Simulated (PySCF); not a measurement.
# C2H8Ge: NMR shifts at several levels of theory

Aim: compute the NMR shifts of C2H8Ge (`[CH3][GeH2][CH3]`) at several levels, and see how far they spread and what each costs.

Computed with PySCF 2.14.0, with density-fitted response routines of our own, on a single molecule in the gas phase. Atoms count from 0, in the outputs and in this text.

**The experiment to reproduce.**

U. Herzog, Habilitationsschrift, TU Bergakademie Freiberg, 2002/2003 reports, for a solution: 73Ge shift of Ge1 against GeMe4 -127.6 ppm.

How close the calculation comes is told below.

## Step 1: The molecule as given

11 atoms, charge 0, multiplicity 1; geometry from: GFN2-xTB. The atoms were then displaced at random by about 0.03 Å, so the start is not that level's minimum.

Bonds of the start (Å): C0–Ge1 1.99, Ge1–C2 2.01, C0–H3 1.09, C0–H4 1.16, C0–H5 1.07, Ge1–H6 1.52, Ge1–H7 1.49, C2–H8 1.04, C2–H9 1.13, C2–H10 1.04.

## Step 2: Relaxing the molecule at PBE0-D3(BJ)/def2-SVP

Job settings and geometry (Å):

```
{"job": {"xc": "PBE0", "basis": "def2-SVP", "d3": "d3bj", "grid": 1, "shake": 0.03, "kind": "geom"}, "charge": 0, "multiplicity": 1}
C      1.617330     0.487720    -0.197150
Ge     0.093560    -0.765400     0.068360
C     -1.712010     0.115750     0.102480
H      2.432120     0.474860     0.532970
H      1.156710     1.557100    -0.190860
H      2.004900     0.446580    -1.191730
H      0.362880    -1.518820     1.355150
H      0.176120    -1.772890    -1.031610
H     -2.455720    -0.584690     0.319560
H     -1.703760     0.824490     0.981390
H     -1.863220     0.655140    -0.769590
```

Run with:

```bash
$ OMP_NUM_THREADS=1 python probes_run.py task.json out
```

This one command runs all jobs of the session in turn.

The program printed:

```text
step   0  E = -2157.33688108  max force = 0.057628
step   1  E = -2157.35046301  max force = 0.010364
step   2  E = -2157.35131960  max force = 0.003000
step   3  E = -2157.35144717  max force = 0.000556
step   4  E = -2157.35146268  max force = 0.000489
step   5  E = -2157.35149863  max force = 0.000876
step   6  E = -2157.35154822  max force = 0.001510
step   7  E = -2157.35179232  max force = 0.003777
step   8  E = -2157.35195270  max force = 0.003852
step   9  E = -2157.35250566  max force = 0.002576
step  10  E = -2157.35308281  max force = 0.001400
step  11  E = -2157.35310722  max force = 0.000500
step  12  E = -2157.35311257  max force = 0.000132
optimisation converged
```

Wall time 50 s (1 thread of Intel Xeon Platinum 8259CL at 2.50GHz, shared host); peak memory 0.4 GiB.

Along the way:

```csv
step,energy from step 0 (eV),largest force component (eV/Å)
0,0.0000,2.9634
1,-0.3696,0.5329
2,-0.3929,0.1543
3,-0.3964,0.0286
4,-0.3968,0.0251
5,-0.3978,0.0450
6,-0.3991,0.0776
7,-0.4058,0.1942
8,-0.4101,0.1981
9,-0.4252,0.1325
10,-0.4409,0.0720
11,-0.4415,0.0257
12,-0.4417,0.0068
```

Close pairs (by a distance rule), those that changed most:

```csv
bond,before (Å),after (Å),change (Å)
C0–H4,1.164,1.100,-0.064
C2–H10,1.036,1.100,+0.064
C2–H8,1.044,1.100,+0.055
Ge1–C2,2.009,1.954,-0.055
Ge1–H7,1.494,1.545,+0.052
C0–Ge1,1.991,1.955,-0.036
C0–H5,1.068,1.100,+0.032
Ge1–H6,1.515,1.545,+0.030
```

The next job starts from the end point, and lists it.

```csv
at the end point,value
point group (found at 0.08 Å tolerance),C2v
"rotational constants (GHz, main isotopes)","12.511, 5.506, 4.230"
dipole moment (D),0.73
```

## Step 3: Nuclear shieldings: PBE0/cc-pVTZ

Job settings and geometry (Å):

```
{"job": {"kind": "nmr", "xc": "PBE0", "basis": "cc-pVTZ", "pop": true}, "charge": 0, "multiplicity": 1}
C      1.502813     0.660265    -0.179343
Ge     0.176059    -0.735651     0.157781
C     -1.634389    -0.010515     0.029899
H      2.521822     0.253989    -0.104784
H      1.398422     1.473732     0.553778
H      1.369656     1.081198    -1.186862
H      0.397485    -1.329487     1.567334
H      0.350497    -1.876439    -0.870095
H     -2.382886    -0.795609     0.209889
H     -1.782252     0.787304     0.772633
H     -1.808317     0.411053    -0.971260
```

With the program's defaults for keys left out, this is: GIAO PBE0/cc-pVTZ NMR shielding, non-relativistic, gas phase.

The program printed:

```text
coarse grid: 37552 points
cycle   1  E = -2157.6807080246  dE = -7.101e-01  |g| = 5.515e-01  |ddm| = 5.931e+00
cycle   2  E = -2157.6606722817  dE =  2.004e-02  |g| = 6.131e-01  |ddm| = 1.521e+00
cycle   3  E = -2157.7339960105  dE = -7.332e-02  |g| = 3.382e-02  |ddm| = 8.473e-01
cycle   4  E = -2157.7342855980  dE = -2.896e-04  |g| = 1.292e-02  |ddm| = 7.397e-02
cycle   5  E = -2157.7343185954  dE = -3.300e-05  |g| = 2.474e-03  |ddm| = 2.023e-02
cycle   6  E = -2157.7343201063  dE = -1.511e-06  |g| = 3.966e-04  |ddm| = 4.821e-03
final grid: 78432 points
cycle   7  E = -2157.7343187255  dE = -5.342e-08  |g| = 3.361e-04  |ddm| = 2.991e-03
cycle   8  E = -2157.7343187303  dE = -4.841e-09  |g| = 3.485e-04  |ddm| = 9.004e-04
cycle   9  E = -2157.7343187516  dE = -2.122e-08  |g| = 3.072e-05  |ddm| = 4.049e-04
cycle  10  E = -2157.7343187517  dE = -1.819e-10  |g| = 2.112e-06  |ddm| = 4.751e-05
converged SCF energy = -2157.7343187517

GIAO shielding tensors (ppm)
atom      isotropic    diamagn.    paramagn.     s11        s22        s33       span
  0 C      192.603     241.627     -49.025    189.696    191.396    196.715      7.020
  1 Ge    1541.049    2755.429   -1214.379   1463.962   1535.249   1623.938    159.976
  2 C      192.618     241.644     -49.026    189.676    191.431    196.747      7.071
  3 H       31.029      28.781       2.248     25.806     27.782     39.498     13.692
  4 H       31.160      29.473       1.687     26.247     28.561     38.672     12.425
  5 H       31.161      29.468       1.693     26.250     28.553     38.681     12.431
  6 H       27.230      29.196      -1.966     21.175     22.387     38.127     16.952
  7 H       27.230      29.191      -1.962     21.169     22.390     38.129     16.959
  8 H       31.029      28.796       2.233     25.809     27.777     39.502     13.693
  9 H       31.159      29.478       1.681     26.249     28.544     38.684     12.435
 10 H       31.164      29.482       1.682     26.246     28.572     38.673     12.427
```

Wall time 26 s (1 thread of Intel Xeon Platinum 8259CL at 2.50GHz, shared host); peak memory 0.85 GiB.

The references, computed at this level on geometries of the same kind, shield at (ppm): 1H TMS 31.29, 13C TMS 187.3, 73Ge GeMe4 1415. Their shielding less the atom's gives the shift. The references are single molecules in the gas phase. Atoms listed in one row are averaged.

```csv
atoms,environment,σ (ppm),δ (ppm),measured
"C0, C2",methyl carbon bonded to Ge,192.6,-5.3,–
"H6, H7",hydrogen on a germanium bonded to 2 C,27.23,4.06,–
"H3, H4, H5, H8, H9, H10",hydrogen on a methyl carbon bonded to Ge,31.12,0.17,–
Ge1,"germanium bonded to 2 C, 2 H",1541,-126,-128
```

Sources of the measured values: solution; U. Herzog, Habilitationsschrift, TU Bergakademie Freiberg, 2002/2003, against GeMe4.

The run also stored atomic charges by several schemes (e):

```csv
atoms,Mulliken,IAO,Hirshfeld,ESP fit
"C0, C2",-0.41,-0.69,-0.21,-0.60
Ge1,0.39,0.66,0.34,0.67
```

Mayer bond orders: C0–Ge1 0.98, Ge1–C2 0.98.

## Step 4: NMR shieldings: PBE0/aug-cc-pVDZ

Settings changed since step 3:

```diff
@@ -1,2 +1,2 @@
-{"job": {"kind": "nmr", "xc": "PBE0", "basis": "cc-pVTZ", "pop": true}, "charge": 0, "multiplicity": 1}
+{"job": {"kind": "nmr", "xc": "PBE0", "basis": "aug-cc-pVDZ", "pop": true}, "charge": 0, "multiplicity": 1}
 C      1.502813     0.660265    -0.179343
```

Method: GIAO PBE0/aug-cc-pVDZ NMR shielding, non-relativistic, gas phase.

The program printed:

```text
coarse grid: 37552 points
cycle   1  E = -2157.5988791935  dE = -6.886e-01  |g| = 4.011e-01  |ddm| = 6.339e+00
cycle   2  E = -2157.5853079573  dE =  1.357e-02  |g| = 4.484e-01  |ddm| = 1.574e+00
cycle   3  E = -2157.6391477115  dE = -5.384e-02  |g| = 2.608e-02  |ddm| = 8.360e-01
cycle   4  E = -2157.6393484006  dE = -2.007e-04  |g| = 7.093e-03  |ddm| = 8.392e-02
cycle   5  E = -2157.6393612266  dE = -1.283e-05  |g| = 1.420e-03  |ddm| = 2.279e-02
cycle   6  E = -2157.6393619560  dE = -7.295e-07  |g| = 2.198e-04  |ddm| = 4.964e-03
final grid: 78432 points
cycle   7  E = -2157.6393790085  dE = -6.096e-08  |g| = 1.737e-04  |ddm| = 8.055e-03
cycle   8  E = -2157.6393790114  dE = -2.954e-09  |g| = 1.521e-04  |ddm| = 9.943e-04
cycle   9  E = -2157.6393790180  dE = -6.531e-09  |g| = 1.643e-05  |ddm| = 3.959e-04
cycle  10  E = -2157.6393790180  dE = -7.276e-11  |g| = 4.950e-06  |ddm| = 4.229e-05
converged SCF energy = -2157.6393790180

GIAO shielding tensors (ppm)
atom      isotropic    diamagn.    paramagn.     s11        s22        s33       span
  0 C      199.063     197.559       1.504    195.321    197.965    203.904      8.583
  1 Ge    1651.655    2747.858   -1096.203   1572.983   1643.757   1738.224    165.241
  2 C      199.083     197.573       1.510    195.311    198.008    203.931      8.621
  3 H       31.105      30.882       0.223     26.027     27.873     39.415     13.388
  4 H       31.230      26.137       5.094     26.446     28.623     38.621     12.175
  5 H       31.232      26.139       5.093     26.449     28.615     38.631     12.181
  6 H       27.146      23.856       3.290     21.053     22.244     38.142     17.089
  7 H       27.146      23.850       3.296     21.047     22.248     38.144     17.097
  8 H       31.106      30.881       0.224     26.031     27.868     39.419     13.388
  9 H       31.229      26.132       5.097     26.448     28.607     38.634     12.186
 10 H       31.234      26.139       5.094     26.444     28.635     38.622     12.178
```

Run time: 16 s. Hardware: 1 thread of Intel Xeon Platinum 8259CL at 2.50GHz, shared host; peak memory 0.78 GiB.

Key values: δ C0 -4.0, Ge1 -138, H6 4.25, H3 0.21 ppm (means over like atoms).

## Step 5: Shielding tensors: PBE0/pcSseg-0

Settings changed since step 4:

```diff
@@ -1,2 +1,2 @@
-{"job": {"kind": "nmr", "xc": "PBE0", "basis": "aug-cc-pVDZ", "pop": true}, "charge": 0, "multiplicity": 1}
+{"job": {"kind": "nmr", "xc": "PBE0", "basis": "pcSseg-0", "pop": true}, "charge": 0, "multiplicity": 1}
 C      1.502813     0.660265    -0.179343
```

Method: GIAO PBE0/pcSseg-0 NMR shielding, non-relativistic, gas phase.

The program printed:

```text
coarse grid: 37552 points
cycle   1  E = -2155.0742860512  dE = -1.236e+00  |g| = 3.391e-01  |ddm| = 2.923e+00
cycle   2  E = -2155.0670133318  dE =  7.273e-03  |g| = 3.572e-01  |ddm| = 6.706e-01
cycle   3  E = -2155.1003482206  dE = -3.333e-02  |g| = 2.562e-02  |ddm| = 3.821e-01
cycle   4  E = -2155.1005105885  dE = -1.624e-04  |g| = 4.299e-03  |ddm| = 3.678e-02
cycle   5  E = -2155.1005152718  dE = -4.683e-06  |g| = 6.872e-04  |ddm| = 8.341e-03
final grid: 78432 points
cycle   6  E = -2155.1005171983  dE = -1.151e-07  |g| = 4.989e-04  |ddm| = 2.277e-03
cycle   7  E = -2155.1005172385  dE = -4.014e-08  |g| = 3.398e-04  |ddm| = 1.423e-03
cycle   8  E = -2155.1005172687  dE = -3.026e-08  |g| = 8.585e-06  |ddm| = 5.588e-04
cycle   9  E = -2155.1005172688  dE = -3.638e-11  |g| = 4.813e-06  |ddm| = 1.717e-05
converged SCF energy = -2155.1005172688

GIAO shielding tensors (ppm)
atom      isotropic    diamagn.    paramagn.     s11        s22        s33       span
  0 C      199.219     255.232     -56.013    196.185    197.889    203.582      7.397
  1 Ge    1690.132    2743.421   -1053.290   1616.058   1691.345   1762.993    146.935
  2 C      199.239     255.238     -55.998    196.178    197.925    203.615      7.436
  3 H       32.808      30.560       2.248     27.356     29.412     41.656     14.300
  4 H       32.721      30.701       2.020     27.553     30.114     40.495     12.942
  5 H       32.722      30.701       2.021     27.557     30.106     40.502     12.945
  6 H       28.243      28.891      -0.648     21.752     23.653     39.325     17.573
  7 H       28.244      28.892      -0.648     21.749     23.657     39.327     17.578
  8 H       32.808      30.568       2.240     27.359     29.406     41.658     14.299
  9 H       32.719      30.711       2.009     27.555     30.097     40.506     12.951
 10 H       32.724      30.714       2.010     27.551     30.124     40.497     12.946
```

Wall time 4.7 s (1 thread of Intel Xeon Platinum 8259CL at 2.50GHz, shared host); peak memory 0.42 GiB.

In short: δ C0 -5.7, Ge1 -142, H6 4.59, H3 0.08 ppm (means over like atoms).

## Step 6: Comparing the runs: NMR shifts

Shifts (ppm), means over like atoms, with basis size and wall time (the measured row can stand on another reference than the computed rows):

```csv
run,C0,H6,H3,Ge1,functions,time
PBE0/cc-pVTZ,-5.3,4.06,0.17,-126,215,26 s
PBE0/aug-cc-pVDZ,-4.0,4.25,0.21,-138,154,16 s
PBE0/pcSseg-0,-5.7,4.59,0.08,-142,59,4.7 s
measured,–,–,–,-128,–,–
```

Measured: solution; U. Herzog, Habilitationsschrift, TU Bergakademie Freiberg, 2002/2003.

## Step 7: Summary of results

```
                                                              quantity                  value
                                                           point group                    C2v
                                  rotational constants (main isotopes)  12.51, 5.51, 4.23 GHz
13C shifts against TMS (PBE0/cc-pVTZ, means over atoms taken as alike)               -5.3 ppm
 1H shifts against TMS (PBE0/cc-pVTZ, means over atoms taken as alike)         4.06, 0.17 ppm
                              73Ge shifts against GeMe4 (PBE0/cc-pVTZ)               -126 ppm
                              measured, and computed on the same scale   Ge1 δ -128, -126 ppm
                                             range of the shift of Ge1       -142 to -126 ppm
```

In words: Single values in the summary come from the first run of each kind that ended normally (PBE0/cc-pVTZ), which need not be the best level. The start was shaken at random, so part of the energy gained undoes that. Relaxing lowered the energy by 0.442 eV in 12 steps; the close pair that moved most is C0–H4, from 1.164 to 1.100 Å. At PBE0/cc-pVTZ: The widest tensor belongs to Ge1: span 160 ppm, with a paramagnetic part of -1214 ppm. Vibration, temperature and solvent are missing from the calculation, and it holds one conformer, so part of the miss against the measured shifts is not the functional's. In ppm, Ge1 moves most: its shift spreads over 16 ppm, from -142 (PBE0/pcSseg-0) to -126 (PBE0/cc-pVTZ). For the one measured 73Ge shift, PBE0/cc-pVTZ misses least (2.0 ppm, 26 s) and PBE0/pcSseg-0 most (14.1 ppm, 4.7 s). Spin-orbit coupling is left out, which matters for shieldings and couplings at and beside the heavy atoms. One molecule ranks no method: errors cancel, and vibration and temperature are missing from all runs.
